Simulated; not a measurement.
# TiCO (quintet): PBE, r2SCAN, PBE0, B3LYP over vertical spin and charge gaps and displaced geometries, def2-SVP, part 2 of 3

Gaussian basis; def2-SVP, all electrons in the functionals. Earlier steps stand in the parts before.

### 14 r2SCAN, displaced geometry v1

in.yaml reads:

```yaml
crystal:
  periodic: [false, false, false]
  atoms:
    - {symbol: Ti, position_ang: [-0.015433, -0.009008, 1.754240]}
    - {symbol: C, position_ang: [-0.016266, -0.025151, -0.280713]}
    - {symbol: O, position_ang: [0.031698, 0.034159, -1.473527]}
basis:
  gaussian: {orbitals: def2-SVP}
magnetization: {spin_polarized: true, initial_magnetization: 4}
hamiltonian: {xc: {name: r2SCAN}}
output: {forces: true}
```

On the command line:

```console
> dft run in.yaml --threads 1 --pin off --events-out ev --progress --plain --max-ram 2393MiB
```

Output:

```text
Functional definition: r2SCAN
  name "r2SCAN"
  cite "Furness, Kaplan, Ning, Perdew & Sun, J. Phys. Chem. Lett. 11, 8208 (2020) doi:10.1021/acs.jpclett.0c02405"
  cite "Furness, Kaplan, Ning, Perdew & Sun, J. Phys. Chem. Lett. 11, 9248 (2020) doi:10.1021/acs.jpclett.0c03077"
  parent r2scan
  parameter k0 = 0.174
  parameter k1 = 0.065
  parameter a1 = 4.9479
  exchange = r2scan_x(k0 = k0, k1 = k1, a1 = a1)
  correlation = r2scan_c
681 factors; their error is unknown
mean field evaluation 1: about -26182.1084 eV, gradient 2.9e1 eV
mean field evaluation 2: about -26175.0875 eV, gradient 4.8e1 eV
mean field evaluation 4: about -26186.9384 eV, gradient 1.7e1 eV
mean field evaluation 8: about -26188.7436 eV, gradient 2.4e-1 eV
mean field evaluation 16: about -26188.7218 eV, gradient 1.6e-3 eV
mean field evaluation 32: about -26188.7373 eV, gradient 1.8e-1 eV
mean field evaluation 64: about -26188.7219 eV, gradient 3.0e-2 eV
mean field evaluation 96: about -26188.7219 eV, gradient 6.4e-3 eV
mean field evaluation 128: about -26188.5439 eV, gradient 1.7e0 eV
mean field -26188.72187370 eV, -962.4177775051 hartree, gradient 2.3e-6 eV, S^2 6.002636; 16 other end points of the search recorded, 0 dependent functions left out
the calculation of the forces begins
reference -26188.72191001 eV, -962.4177788395 hartree; 20, 16 occupied and 39, 43 virtual orbitals, 681 factors
Total energy: -26188.72191001 eV, -962.4177788395 hartree
Atom 0 at    -0.015433    -0.009008     1.754240 Å, force    -0.026349    -0.040319    -0.397073 eV/Å
Atom 1 at    -0.016266    -0.025151    -0.280713 Å, force     0.179858     0.238310    -2.309520 eV/Å
Atom 2 at     0.031698     0.034159    -1.473527 Å, force    -0.153509    -0.197991     2.706593 eV/Å
Dipole moment:    -0.007396    -0.005558     0.668735 e Å
```

It took 1.9 min on 1 thread of Arm Neoverse V2, shared host.

From the report: ⟨S²⟩ of the determinant 6.003 (pure quintet: 6.00).

From charge 0, quintet: +0.035 eV.

### 15 r2SCAN, displaced geometry v2

in.yaml reads:

```yaml
crystal:
  periodic: [false, false, false]
  atoms:
    - {symbol: Ti, position_ang: [0.084376, 0.005225, 1.727598]}
    - {symbol: C, position_ang: [-0.080498, 0.013599, -0.284609]}
    - {symbol: O, position_ang: [-0.003878, -0.018825, -1.442989]}
basis:
  gaussian: {orbitals: def2-SVP}
magnetization: {spin_polarized: true, initial_magnetization: 4}
hamiltonian: {xc: {name: r2SCAN}}
output: {forces: true}
```

The command is unchanged.

Output:

```text
Functional definition: r2SCAN
  name "r2SCAN"
  cite "Furness, Kaplan, Ning, Perdew & Sun, J. Phys. Chem. Lett. 11, 8208 (2020) doi:10.1021/acs.jpclett.0c02405"
  cite "Furness, Kaplan, Ning, Perdew & Sun, J. Phys. Chem. Lett. 11, 9248 (2020) doi:10.1021/acs.jpclett.0c03077"
  parent r2scan
  parameter k0 = 0.174
  parameter k1 = 0.065
  parameter a1 = 4.9479
  exchange = r2scan_x(k0 = k0, k1 = k1, a1 = a1)
  correlation = r2scan_c
681 factors; their error is unknown
mean field evaluation 1: about -26181.8989 eV, gradient 2.9e1 eV
mean field evaluation 2: about -26176.6218 eV, gradient 4.5e1 eV
mean field evaluation 4: about -26186.8696 eV, gradient 1.8e1 eV
mean field evaluation 8: about -26188.7753 eV, gradient 2.0e-1 eV
mean field evaluation 16: about -26188.7531 eV, gradient 2.3e-4 eV
mean field evaluation 32: about -26188.7531 eV, gradient 3.7e-4 eV
mean field evaluation 64: about -26188.7301 eV, gradient 2.4e0 eV
mean field evaluation 96: about -26188.7558 eV, gradient 9.8e-1 eV
mean field evaluation 128: about -26188.7682 eV, gradient 3.7e-2 eV
mean field evaluation 160: about -26188.7531 eV, gradient 2.4e-8 eV
mean field -26188.75314711 eV, -962.4189267818 hartree, gradient 1.1e-6 eV, S^2 6.002601; 17 other end points of the search recorded, 0 dependent functions left out
the calculation of the forces begins
reference -26188.75318405 eV, -962.4189281395 hartree; 20, 16 occupied and 39, 43 virtual orbitals, 681 factors
Total energy: -26188.75318405 eV, -962.4189281395 hartree
Atom 0 at     0.084376     0.005225     1.727598 Å, force    -0.107787     0.022698    -0.051737 eV/Å
Atom 1 at    -0.080498     0.013599    -0.284609 Å, force     0.253944    -0.047486     0.561464 eV/Å
Atom 2 at    -0.003878    -0.018825    -1.442989 Å, force    -0.146157     0.024787    -0.509727 eV/Å
Dipole moment:     0.025077     0.002702     0.600325 e Å
```

It took 2 min on 1 thread of Arm Neoverse V2, shared host.

From the report: ⟨S²⟩ of the determinant 6.003 (pure quintet: 6.00).

From charge 0, quintet: +0.004 eV.

### 16 PBE0, charge 0, quintet

in.yaml reads:

```yaml
crystal:
  periodic: [false, false, false]
  atoms:
    - {symbol: Ti, position_ang: [0.000000, 0.000000, 1.732600]}
    - {symbol: C, position_ang: [0.000000, 0.000000, -0.291200]}
    - {symbol: O, position_ang: [0.000000, 0.000000, -1.441400]}
basis:
  gaussian: {orbitals: def2-SVP}
magnetization: {spin_polarized: true, initial_magnetization: 4}
hamiltonian: {xc: {name: PBE0}}
output: {forces: true, orbitals: {seedname: orbitals}}
```

Same command.

Output:

```text
Functional definition: PBE0
  name "PBE0"
  cite "Adamo & Barone, J. Chem. Phys. 110, 6158 (1999) doi:10.1063/1.478522"
  cite "Perdew, Burke & Ernzerhof, Phys. Rev. Lett. 77, 3865 (1996) doi:10.1103/PhysRevLett.77.3865"
  parent pbe
  parameter a = 0.25
  parameter kappa = 0.804
  parameter beta = 0.06672455060314922
  exchange = (1 - a)*pbe_x(kappa = kappa, mu = beta*pi^2/3) + a*exact_x
  correlation = pbe_c(beta = beta)
622 factors; integrals over basis functions are off by at most 1.4e-3 eV
mean field evaluation 1: about -26177.2282 eV, gradient 2.8e1 eV
mean field evaluation 2: about -26163.7817 eV, gradient 5.9e1 eV
mean field evaluation 4: about -26181.5082 eV, gradient 8.6e0 eV
mean field evaluation 8: about -26182.1140 eV, gradient 5.9e-1 eV
mean field evaluation 16: about -26182.1191 eV, gradient 2.1e-4 eV
mean field evaluation 32: about -26181.5150 eV, gradient 3.5e0 eV
mean field -26182.11914106 eV, -962.1751315562 hartree, gradient 2.7e-5 eV, S^2 6.002786; 3 other end points of the search recorded, 0 dependent functions left out
the calculation of the forces begins
reference -26182.11918504 eV, -962.1751331724 hartree; 20, 16 occupied and 39, 43 virtual orbitals, 622 factors
Total energy: -26182.11918504 eV, -962.1751331724 hartree
Atom 0 at     0.000000     0.000000     1.732600 Å, force    -0.000000     0.000000    -0.174525 eV/Å
Atom 1 at     0.000000     0.000000    -0.291200 Å, force     0.000000    -0.000000     0.913911 eV/Å
Atom 2 at     0.000000     0.000000    -1.441400 Å, force    -0.000000     0.000000    -0.739387 eV/Å
Dipole moment:     0.000000    -0.000000     0.531136 e Å
```

It took 4.1 s on 1 thread of Arm Neoverse V2, shared host.

From the report: ⟨S²⟩ of the determinant 6.003 (pure quintet: 6.00).

### 17 PBE0, charge 0, triplet

in.yaml, as its differences from that of step 16:

```diff
@@ -8,3 +8,3 @@
   gaussian: {orbitals: def2-SVP}
-magnetization: {spin_polarized: true, initial_magnetization: 4}
+magnetization: {spin_polarized: true, initial_magnetization: 2}
 hamiltonian: {xc: {name: PBE0}}
```

Same command.

Output:

```text
Functional definition: PBE0
  name "PBE0"
  cite "Adamo & Barone, J. Chem. Phys. 110, 6158 (1999) doi:10.1063/1.478522"
  cite "Perdew, Burke & Ernzerhof, Phys. Rev. Lett. 77, 3865 (1996) doi:10.1103/PhysRevLett.77.3865"
  parent pbe
  parameter a = 0.25
  parameter kappa = 0.804
  parameter beta = 0.06672455060314922
  exchange = (1 - a)*pbe_x(kappa = kappa, mu = beta*pi^2/3) + a*exact_x
  correlation = pbe_c(beta = beta)
622 factors; integrals over basis functions are off by at most 1.4e-3 eV
mean field evaluation 1: about -26172.8596 eV, gradient 3.8e1 eV
mean field evaluation 2: about -25747.4214 eV, gradient 2.4e2 eV
mean field evaluation 4: about -26179.1379 eV, gradient 1.6e1 eV
mean field evaluation 8: about -26180.9427 eV, gradient 7.4e-1 eV
mean field evaluation 16: about -26181.1009 eV, gradient 1.3e-2 eV
mean field evaluation 32: about -26181.4786 eV, gradient 4.8e-2 eV
mean field evaluation 64: about -26120.4349 eV, gradient 1.2e2 eV
mean field evaluation 96: about -26181.0989 eV, gradient 2.0e-1 eV
mean field evaluation 128: about -26180.9316 eV, gradient 2.8e-1 eV
mean field evaluation 160: about -26181.1008 eV, gradient 1.8e-2 eV
mean field evaluation 192: about -26181.1009 eV, gradient 1.7e-2 eV
mean field evaluation 224: about -26181.4519 eV, gradient 5.5e-1 eV
mean field evaluation 256: about -26181.5321 eV, gradient 3.8e-1 eV
mean field evaluation 288: about -26132.8931 eV, gradient 9.9e1 eV
mean field evaluation 320: about -26180.3716 eV, gradient 1.3e0 eV
mean field evaluation 352: about -26181.5664 eV, gradient 1.8e-2 eV
mean field evaluation 384: about -26179.9799 eV, gradient 1.3e1 eV
mean field evaluation 416: about -26181.1191 eV, gradient 4.5e0 eV
mean field evaluation 448: about -26181.2155 eV, gradient 4.7e-1 eV
mean field evaluation 480: about -26181.2967 eV, gradient 3.8e0 eV
mean field -26181.56734593 eV, -962.1548534591 hartree, gradient 2.5e-6 eV, S^2 3.003395; 26 other end points of the search recorded, 0 dependent functions left out
the calculation of the forces begins
reference -26181.56738811 eV, -962.1548550094 hartree; 19, 17 occupied and 40, 42 virtual orbitals, 622 factors
Total energy: -26181.56738811 eV, -962.1548550094 hartree
Atom 0 at     0.000000     0.000000     1.732600 Å, force    -0.000000     0.000000    -0.121976 eV/Å
Atom 1 at     0.000000     0.000000    -0.291200 Å, force     0.000000    -0.000000     0.825186 eV/Å
Atom 2 at     0.000000     0.000000    -1.441400 Å, force    -0.000000     0.000000    -0.703210 eV/Å
Dipole moment:     0.000000    -0.000000     0.398699 e Å
```

Wall time 84 s (1 thread of Arm Neoverse V2, shared host).

From the report: ⟨S²⟩ of the determinant 3.003 (pure triplet: 2.00). The determinant is far from a pure spin state, so its energy mixes those of several spin states (harmless only where they are near-degenerate, as at dissociation).

From charge 0, quintet: +0.552 eV.

### 18 PBE0, charge 0, septet

in.yaml, as its differences from that of step 17:

```diff
@@ -8,3 +8,3 @@
   gaussian: {orbitals: def2-SVP}
-magnetization: {spin_polarized: true, initial_magnetization: 2}
+magnetization: {spin_polarized: true, initial_magnetization: 6}
 hamiltonian: {xc: {name: PBE0}}
```

The command is unchanged.

Output:

```text
Functional definition: PBE0
  name "PBE0"
  cite "Adamo & Barone, J. Chem. Phys. 110, 6158 (1999) doi:10.1063/1.478522"
  cite "Perdew, Burke & Ernzerhof, Phys. Rev. Lett. 77, 3865 (1996) doi:10.1103/PhysRevLett.77.3865"
  parent pbe
  parameter a = 0.25
  parameter kappa = 0.804
  parameter beta = 0.06672455060314922
  exchange = (1 - a)*pbe_x(kappa = kappa, mu = beta*pi^2/3) + a*exact_x
  correlation = pbe_c(beta = beta)
622 factors; integrals over basis functions are off by at most 1.4e-3 eV
mean field evaluation 1: about -26169.2697 eV, gradient 2.7e1 eV
mean field evaluation 2: about -26139.4363 eV, gradient 6.2e1 eV
mean field evaluation 4: about -26173.7313 eV, gradient 6.5e0 eV
mean field evaluation 8: about -26174.2303 eV, gradient 6.5e-1 eV
mean field evaluation 16: about -26174.2323 eV, gradient 2.2e-1 eV
mean field evaluation 32: about -26175.2927 eV, gradient 3.4e-5 eV
mean field evaluation 64: about -26174.4312 eV, gradient 1.8e0 eV
mean field -26175.29270902 eV, -961.9242648057 hartree, gradient 6.3e-6 eV, S^2 12.003837; 7 other end points of the search recorded, 0 dependent functions left out
the calculation of the forces begins
reference -26175.29275356 eV, -961.9242664425 hartree; 21, 15 occupied and 38, 44 virtual orbitals, 622 factors
Total energy: -26175.29275356 eV, -961.9242664425 hartree
Atom 0 at     0.000000     0.000000     1.732600 Å, force    -0.000000     0.000000     0.560847 eV/Å
Atom 1 at     0.000000     0.000000    -0.291200 Å, force     0.000000    -0.000000     6.019782 eV/Å
Atom 2 at     0.000000     0.000000    -1.441400 Å, force    -0.000000     0.000000    -6.580629 eV/Å
Dipole moment:     0.000000    -0.000000     0.259357 e Å
```

Wall time 14 s (1 thread of Arm Neoverse V2, shared host).

From the report: ⟨S²⟩ of the determinant 12.004 (pure septet: 12.00).

From charge 0, quintet: +6.826 eV.

### 19 PBE0, charge 1, quartet

in.yaml, as its differences from that of step 18:

```diff
@@ -8,3 +8,4 @@
   gaussian: {orbitals: def2-SVP}
-magnetization: {spin_polarized: true, initial_magnetization: 6}
+total_charge: 1
+magnetization: {spin_polarized: true, initial_magnetization: 3}
 hamiltonian: {xc: {name: PBE0}}
```

Launched as before.

Output:

```text
Functional definition: PBE0
  name "PBE0"
  cite "Adamo & Barone, J. Chem. Phys. 110, 6158 (1999) doi:10.1063/1.478522"
  cite "Perdew, Burke & Ernzerhof, Phys. Rev. Lett. 77, 3865 (1996) doi:10.1103/PhysRevLett.77.3865"
  parent pbe
  parameter a = 0.25
  parameter kappa = 0.804
  parameter beta = 0.06672455060314922
  exchange = (1 - a)*pbe_x(kappa = kappa, mu = beta*pi^2/3) + a*exact_x
  correlation = pbe_c(beta = beta)
622 factors; integrals over basis functions are off by at most 1.4e-3 eV
mean field evaluation 1: about -26143.2069 eV, gradient 6.8e1 eV
mean field evaluation 2: about -25288.7482 eV, gradient 2.6e2 eV
mean field evaluation 4: about -26170.6989 eV, gradient 2.4e1 eV
mean field evaluation 8: about -26174.2344 eV, gradient 7.5e-1 eV
mean field evaluation 16: about -26174.3432 eV, gradient 1.3e-2 eV
mean field evaluation 32: about -26176.0649 eV, gradient 2.4e-5 eV
mean field -26176.06489289 eV, -961.9526420398 hartree, gradient 2.1e-5 eV, S^2 3.753753; 4 other end points of the search recorded, 0 dependent functions left out
the calculation of the forces begins
reference -26176.06491222 eV, -961.9526427501 hartree; 19, 16 occupied and 40, 43 virtual orbitals, 622 factors
Total energy: -26176.06491222 eV, -961.9526427501 hartree
Atom 0 at     0.000000     0.000000     1.732600 Å, force     0.000000     0.000000     0.548568 eV/Å
Atom 1 at     0.000000     0.000000    -0.291200 Å, force     0.000000    -0.000000    -2.238746 eV/Å
Atom 2 at     0.000000     0.000000    -1.441400 Å, force    -0.000000     0.000000     1.690178 eV/Å
Dipole moment:     0.000000    -0.000000     1.380363 e Å
```

It took 11 s on 1 thread of Arm Neoverse V2, shared host.

From the report: ⟨S²⟩ of the determinant 3.754 (pure quartet: 3.75).

From charge 0, quintet: +6.054 eV.

### 20 PBE0, charge 1, sextet

in.yaml, as its differences from that of step 19:

```diff
@@ -9,3 +9,3 @@
 total_charge: 1
-magnetization: {spin_polarized: true, initial_magnetization: 3}
+magnetization: {spin_polarized: true, initial_magnetization: 5}
 hamiltonian: {xc: {name: PBE0}}
```

Same command.

Output:

```text
Functional definition: PBE0
  name "PBE0"
  cite "Adamo & Barone, J. Chem. Phys. 110, 6158 (1999) doi:10.1063/1.478522"
  cite "Perdew, Burke & Ernzerhof, Phys. Rev. Lett. 77, 3865 (1996) doi:10.1103/PhysRevLett.77.3865"
  parent pbe
  parameter a = 0.25
  parameter kappa = 0.804
  parameter beta = 0.06672455060314922
  exchange = (1 - a)*pbe_x(kappa = kappa, mu = beta*pi^2/3) + a*exact_x
  correlation = pbe_c(beta = beta)
622 factors; integrals over basis functions are off by at most 1.4e-3 eV
mean field evaluation 1: about -26155.1603 eV, gradient 5.3e1 eV
mean field evaluation 2: about -25767.6800 eV, gradient 2.1e2 eV
mean field evaluation 4: about -26166.6854 eV, gradient 2.2e1 eV
mean field evaluation 8: about -26169.4609 eV, gradient 2.1e-1 eV
mean field evaluation 16: about -26169.5792 eV, gradient 1.6e-3 eV
mean field evaluation 32: about -26168.7964 eV, gradient 1.0e1 eV
mean field -26169.57921179 eV, -961.7142976552 hartree, gradient 1.7e-5 eV, S^2 8.753534; 2 other end points of the search recorded, 0 dependent functions left out
the calculation of the forces begins
reference -26169.57923305 eV, -961.7142984367 hartree; 20, 15 occupied and 39, 44 virtual orbitals, 622 factors
Total energy: -26169.57923305 eV, -961.7142984367 hartree
Atom 0 at     0.000000     0.000000     1.732600 Å, force    -0.000000     0.000000    -0.305619 eV/Å
Atom 1 at     0.000000     0.000000    -0.291200 Å, force     0.000000    -0.000000     4.195632 eV/Å
Atom 2 at     0.000000     0.000000    -1.441400 Å, force    -0.000000     0.000000    -3.890013 eV/Å
Dipole moment:     0.000000    -0.000000     1.159623 e Å
```

Wall time 4.6 s (1 thread of Arm Neoverse V2, shared host).

From the report: ⟨S²⟩ of the determinant 8.754 (pure sextet: 8.75).

From charge 0, quintet: +12.540 eV.

### 21 PBE0, displaced geometry v1

in.yaml reads:

```yaml
crystal:
  periodic: [false, false, false]
  atoms:
    - {symbol: Ti, position_ang: [-0.015433, -0.009008, 1.754240]}
    - {symbol: C, position_ang: [-0.016266, -0.025151, -0.280713]}
    - {symbol: O, position_ang: [0.031698, 0.034159, -1.473527]}
basis:
  gaussian: {orbitals: def2-SVP}
magnetization: {spin_polarized: true, initial_magnetization: 4}
hamiltonian: {xc: {name: PBE0}}
output: {forces: true, orbitals: {seedname: orbitals}}
```

Launched as before.

Output:

```text
Functional definition: PBE0
  name "PBE0"
  cite "Adamo & Barone, J. Chem. Phys. 110, 6158 (1999) doi:10.1063/1.478522"
  cite "Perdew, Burke & Ernzerhof, Phys. Rev. Lett. 77, 3865 (1996) doi:10.1103/PhysRevLett.77.3865"
  parent pbe
  parameter a = 0.25
  parameter kappa = 0.804
  parameter beta = 0.06672455060314922
  exchange = (1 - a)*pbe_x(kappa = kappa, mu = beta*pi^2/3) + a*exact_x
  correlation = pbe_c(beta = beta)
622 factors; integrals over basis functions are off by at most 1.3e-3 eV
mean field evaluation 1: about -26177.1225 eV, gradient 2.8e1 eV
mean field evaluation 2: about -26155.7061 eV, gradient 7.2e1 eV
mean field evaluation 4: about -26181.3026 eV, gradient 1.1e1 eV
mean field evaluation 8: about -26181.9378 eV, gradient 4.4e-1 eV
mean field evaluation 16: about -26182.0411 eV, gradient 2.3e-3 eV
mean field evaluation 32: about -26182.0411 eV, gradient 5.0e-5 eV
mean field evaluation 64: about -26182.0411 eV, gradient 1.0e-3 eV
mean field evaluation 96: about -26181.2653 eV, gradient 3.6e0 eV
mean field evaluation 128: about -26182.0260 eV, gradient 5.4e-1 eV
mean field -26182.04112804 eV, -962.1722646307 hartree, gradient 2.9e-10 eV, S^2 6.003297; 11 other end points of the search recorded, 0 dependent functions left out
the calculation of the forces begins
reference -26182.04117237 eV, -962.1722662596 hartree; 20, 16 occupied and 39, 43 virtual orbitals, 622 factors
Total energy: -26182.04117237 eV, -962.1722662596 hartree
Atom 0 at    -0.015433    -0.009008     1.754240 Å, force    -0.027125    -0.042207    -0.503990 eV/Å
Atom 1 at    -0.016266    -0.025151    -0.280713 Å, force     0.219187     0.288097    -3.130289 eV/Å
Atom 2 at     0.031698     0.034159    -1.473527 Å, force    -0.192061    -0.245890     3.634279 eV/Å
Dipole moment:    -0.008595    -0.007569     0.629584 e Å
```

It took 58 s on 1 thread of Arm Neoverse V2, shared host.

From the report: ⟨S²⟩ of the determinant 6.003 (pure quintet: 6.00).

From charge 0, quintet: +0.078 eV.

### 22 PBE0, displaced geometry v2

in.yaml reads:

```yaml
crystal:
  periodic: [false, false, false]
  atoms:
    - {symbol: Ti, position_ang: [0.084376, 0.005225, 1.727598]}
    - {symbol: C, position_ang: [-0.080498, 0.013599, -0.284609]}
    - {symbol: O, position_ang: [-0.003878, -0.018825, -1.442989]}
basis:
  gaussian: {orbitals: def2-SVP}
magnetization: {spin_polarized: true, initial_magnetization: 4}
hamiltonian: {xc: {name: PBE0}}
output: {forces: true, orbitals: {seedname: orbitals}}
```

Launched as before.

Output:

```text
Functional definition: PBE0
  name "PBE0"
  cite "Adamo & Barone, J. Chem. Phys. 110, 6158 (1999) doi:10.1063/1.478522"
  cite "Perdew, Burke & Ernzerhof, Phys. Rev. Lett. 77, 3865 (1996) doi:10.1103/PhysRevLett.77.3865"
  parent pbe
  parameter a = 0.25
  parameter kappa = 0.804
  parameter beta = 0.06672455060314922
  exchange = (1 - a)*pbe_x(kappa = kappa, mu = beta*pi^2/3) + a*exact_x
  correlation = pbe_c(beta = beta)
622 factors; integrals over basis functions are off by at most 1.3e-3 eV
mean field evaluation 1: about -26177.2108 eV, gradient 2.8e1 eV
mean field evaluation 2: about -26162.2511 eV, gradient 6.2e1 eV
mean field evaluation 4: about -26181.4706 eV, gradient 9.0e0 eV
mean field evaluation 8: about -26182.0905 eV, gradient 1.0e0 eV
mean field evaluation 16: about -26182.1049 eV, gradient 5.7e-3 eV
mean field evaluation 32: about -26182.1049 eV, gradient 3.5e-5 eV
mean field evaluation 64: about -26182.1049 eV, gradient 2.4e-2 eV
mean field evaluation 96: about -26181.5244 eV, gradient 3.3e0 eV
mean field -26182.10493132 eV, -962.1746093578 hartree, gradient 9.4e-10 eV, S^2 6.002973; 8 other end points of the search recorded, 0 dependent functions left out
the calculation of the forces begins
reference -26182.10497549 eV, -962.1746109810 hartree; 20, 16 occupied and 39, 43 virtual orbitals, 622 factors
Total energy: -26182.10497549 eV, -962.1746109810 hartree
Atom 0 at     0.084376     0.005225     1.727598 Å, force    -0.118202     0.023719    -0.142805 eV/Å
Atom 1 at    -0.080498     0.013599    -0.284609 Å, force     0.329989    -0.075223    -0.262160 eV/Å
Atom 2 at    -0.003878    -0.018825    -1.442989 Å, force    -0.211788     0.051504     0.404965 eV/Å
Dipole moment:     0.017992     0.003727     0.560080 e Å
```

Run time: 54 s. Hardware: 1 thread of Arm Neoverse V2, shared host.

From the report: ⟨S²⟩ of the determinant 6.003 (pure quintet: 6.00).

From charge 0, quintet: +0.014 eV.

(Continued in part 3 of 3.)
